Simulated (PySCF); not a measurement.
# From one method to the next for Tl⁺, part 2 of 4

PySCF 2.14.0; each run moves one setting of the base script, with the edits that it forces. Earlier steps stand in the parts before.

### Step 3. MP2

Variant 1 changes step after the SCF: nevpt2 → mp2; frozen orbitals: none → 4.

input.py

```python
from pyscf import gto, scf, mp

mol = gto.M(
    atom='Tl 0 0 0',
    basis='def2-tzvpp',
    ecp={'Tl': 'def2-tzvpp'},
    charge=1,
    spin=0,
    verbose=4,
)
mf = scf.ROHF(mol)
mf.kernel()
mp.MP2(mf, frozen=4).kernel()
mf.dip_moment()
print('orbital energies (hartree):', mf.mo_energy[..., max(0, mol.nelec[1]-3):mol.nelec[0]+3].round(4))
```

Started as:

```bash
$ OMP_NUM_THREADS=1 python input.py
```

The program printed:

```text
[... 35 set-up lines left out, the same as in an earlier log ...]
init E= -140.777457753485
  HOMO = -0.928207680634963  LUMO = -0.347779029277868  gap/eV = 15.79427
cycle= 1 E= -171.162624790389  delta_E= -30.4  |g|= 1.43  |ddm|= 6.53
  HOMO = -0.618615515616907  LUMO = -0.149591426121888  gap/eV = 12.76280
cycle= 2 E= -171.3115350705  delta_E= -0.149  |g|= 0.379  |ddm|= 1.46
  HOMO = -0.700855028069316  LUMO = -0.182101073029492  gap/eV = 14.11601
cycle= 3 E= -171.329860947897  delta_E= -0.0183  |g|= 0.0758  |ddm|= 0.413
  HOMO = -0.687767661530343  LUMO = -0.176545906293647  gap/eV = 13.91105
cycle= 4 E= -171.330782367315  delta_E= -0.000921  |g|= 0.00119  |ddm|= 0.0816
  HOMO = -0.687993533735983  LUMO = -0.176779021101426  gap/eV = 13.91086
cycle= 5 E= -171.330782890714  delta_E= -5.23e-07  |g|= 0.000196  |ddm|= 0.0037
  HOMO = -0.688007599932136  LUMO = -0.176824715892327  gap/eV = 13.90999
cycle= 6 E= -171.330782915118  delta_E= -2.44e-08  |g|= 1.45e-05  |ddm|= 0.00108
  HOMO = -0.688005796899033  LUMO = -0.176823944419094  gap/eV = 13.90997
cycle= 7 E= -171.330782915153  delta_E= -3.54e-11  |g|= 4.9e-07  |ddm|= 2.77e-05
  HOMO = -0.688005809067422  LUMO = -0.176823996561901  gap/eV = 13.90997
Extra cycle  E= -171.330782915153  delta_E= 8.53e-14  |g|= 1.2e-07  |ddm|= 9.91e-07
converged SCF energy = -171.330782915153

WARN: RMP2 method does not support ROHF method. ROHF object is converted to UHF object and UMP2 method is called.

******** <class 'pyscf.mp.ump2.UMP2'> ********
nocc = (np.int64(6), np.int64(6)), nmo = (46, 46)
frozen orbitals 4
E(UMP2) = -171.667133034633  E_corr = -0.336350119479344
E(SCS-UMP2) = -171.632775530987  E_corr = -0.301992615833319
E_corr(same-spin) = -0.117262531779108
E_corr(oppo-spin) = -0.219087587700236

WARN: System has nonzero charge 1; the dipole moment is origin-dependent.
Location of origin: [0. 0. 0.]

Dipole moment(X, Y, Z, Debye): -0.00000, -0.00000, -0.00000
orbital energies (hartree): [-1.1079 -1.1079 -0.688  -0.1768 -0.1768 -0.1768]
```

Run time: 0.89 s. Hardware: 1 thread of Intel Xeon Platinum 8488C, shared host.

Outcome: E(SCF) = -171.330783 Eh (no change), 7 cycles, E(MP2) − E(SCF) = -0.33635 Eh.

### Step 4. Hcth407 (ROKS)

Variant 2 changes functional: none (Hartree–Fock) → hcth407; SCF type: ROHF → ROKS; step after the SCF: nevpt2 → analyze.

input.py

```python
from pyscf import gto, dft

mol = gto.M(
    atom='Tl 0 0 0',
    basis='def2-tzvpp',
    ecp={'Tl': 'def2-tzvpp'},
    charge=1,
    spin=0,
    verbose=4,
)
mf = dft.ROKS(mol, xc='hcth407')
mf.kernel()
mf.mulliken_pop()
mf.dip_moment()
print('orbital energies (hartree):', mf.mo_energy[..., max(0, mol.nelec[1]-3):mol.nelec[0]+3].round(4))
```

Started as:

```bash
$ OMP_NUM_THREADS=1 python input.py
```

The program printed:

```text
[... 19 set-up lines left out, the same as in an earlier log ...]
******** <class 'pyscf.dft.roks.ROKS'> ********
method = ROKS
[... 13 set-up lines left out, the same as in an earlier log ...]
XC library pyscf.dft.libxc version 7.0.0
    S. Lehtola, C. Steigemann, M. J.T. Oliveira, and M. A.L. Marques.,  SoftwareX 7, 1–5 (2018)
XC functionals = hcth407
    A. D. Boese and N. C. Handy.,  J. Chem. Phys. 114, 5497 (2001)
radial grids:
    Treutler-Ahlrichs [JCP 102, 346 (1995); DOI:10.1063/1.469408] (M4) radial grids
[... 1 set-up line left out, the same as in an earlier log ...]
becke partition: Becke, JCP 88, 2547 (1988); DOI:10.1063/1.454033
pruning grids: <function nwchem_prune>
grids dens level: 3
symmetrized grids: False
atomic radii adjust function: <function treutler_atomic_radii_adjust>
small_rho_cutoff = 0
[... 1 set-up line left out, the same as in an earlier log ...]
tot grids = 22928
init E= -142.941018153936
  HOMO = -0.869252938071976  LUMO = -0.483846747184605  gap/eV = 10.48744
cycle= 1 E= -172.466605646655  delta_E= -29.5  |g|= 1.36  |ddm|= 6.36
  HOMO = -0.481669800384067  LUMO = -0.241094335818367  gap/eV = 6.54639
cycle= 2 E= -172.453305888665  delta_E= 0.0133  |g|= 1.51  |ddm|= 3.15
  HOMO = -0.605533923452432  LUMO = -0.30830641026325  gap/eV = 8.08797
cycle= 3 E= -172.833961874254  delta_E= -0.381  |g|= 0.0118  |ddm|=  1.3
  HOMO = -0.599661799202785  LUMO = -0.30599639359928  gap/eV = 7.99104
cycle= 4 E= -172.83399309944  delta_E= -3.12e-05  |g|= 0.00469  |ddm|= 0.0509
  HOMO = -0.600889521856737  LUMO = -0.306893121937215  gap/eV = 8.00005
cycle= 5 E= -172.833997811588  delta_E= -4.71e-06  |g|= 1.29e-05  |ddm|= 0.00688
  HOMO = -0.600889664801161  LUMO = -0.306895974415393  gap/eV = 7.99998
cycle= 6 E= -172.833997811651  delta_E= -6.26e-11  |g|= 1.26e-06  |ddm|= 7.3e-05
  HOMO = -0.600890493460971  LUMO = -0.30689665047739  gap/eV = 7.99998
Extra cycle  E= -172.833997811651  delta_E= -2.27e-13  |g|= 1.22e-06  |ddm|= 4.09e-06
converged SCF energy = -172.833997811651
 ** Mulliken pop  **
pop of  0 Tl 5s           0.06138
pop of  0 Tl 6s          -0.59730
pop of  0 Tl 7s           1.87538
pop of  0 Tl 8s           0.68902
pop of  0 Tl 9s           1.39961
pop of  0 Tl 10s          0.57191
pop of  0 Tl 5px         -0.18519
pop of  0 Tl 5py         -0.18519
pop of  0 Tl 5pz         -0.18519
pop of  0 Tl 6px          2.18236
pop of  0 Tl 6py          2.18236
pop of  0 Tl 6pz          2.18236
pop of  0 Tl 7px          0.00083
pop of  0 Tl 7py          0.00083
pop of  0 Tl 7pz          0.00083
pop of  0 Tl 8px          0.00228
pop of  0 Tl 8py          0.00228
pop of  0 Tl 8pz          0.00228
pop of  0 Tl 9px         -0.00028
pop of  0 Tl 9py         -0.00028
pop of  0 Tl 9pz         -0.00028
pop of  0 Tl 5dxy         1.80324
pop of  0 Tl 5dyz         1.80324
pop of  0 Tl 5dz^2        1.80324
pop of  0 Tl 5dxz         1.80324
pop of  0 Tl 5dx2-y2      1.80324
pop of  0 Tl 6dxy         0.19002
pop of  0 Tl 6dyz         0.19002
pop of  0 Tl 6dz^2        0.19002
pop of  0 Tl 6dxz         0.19002
pop of  0 Tl 6dx2-y2      0.19002
pop of  0 Tl 7dxy         0.00674
pop of  0 Tl 7dyz         0.00674
pop of  0 Tl 7dz^2        0.00674
pop of  0 Tl 7dxz         0.00674
pop of  0 Tl 7dx2-y2      0.00674
pop of  0 Tl 5f-3         0.00000
pop of  0 Tl 5f-2         0.00000
pop of  0 Tl 5f-1         0.00000
pop of  0 Tl 5f+0         0.00000
pop of  0 Tl 5f+1         0.00000
pop of  0 Tl 5f+2         0.00000
pop of  0 Tl 5f+3         0.00000
pop of  0 Tl 6f-3         0.00000
pop of  0 Tl 6f-2         0.00000
pop of  0 Tl 6f-1         0.00000
pop of  0 Tl 6f+0         0.00000
pop of  0 Tl 6f+1         0.00000
pop of  0 Tl 6f+2         0.00000
pop of  0 Tl 6f+3         0.00000
 ** Mulliken atomic charges  **
charge of    0Tl =      1.00000

WARN: System has nonzero charge 1; the dipole moment is origin-dependent.
Location of origin: [0. 0. 0.]

Dipole moment(X, Y, Z, Debye):  0.00000, -0.00000,  0.00000
orbital energies (hartree): [-0.8583 -0.8583 -0.6009 -0.3069 -0.3069 -0.3069]
```

Run time: 1.4 s. Hardware: 1 thread of Intel Xeon Platinum 8488C, shared host.

Result: E(SCF) = -172.833998 Eh, 6 cycles.

(Part 2 of 4 ends here.)
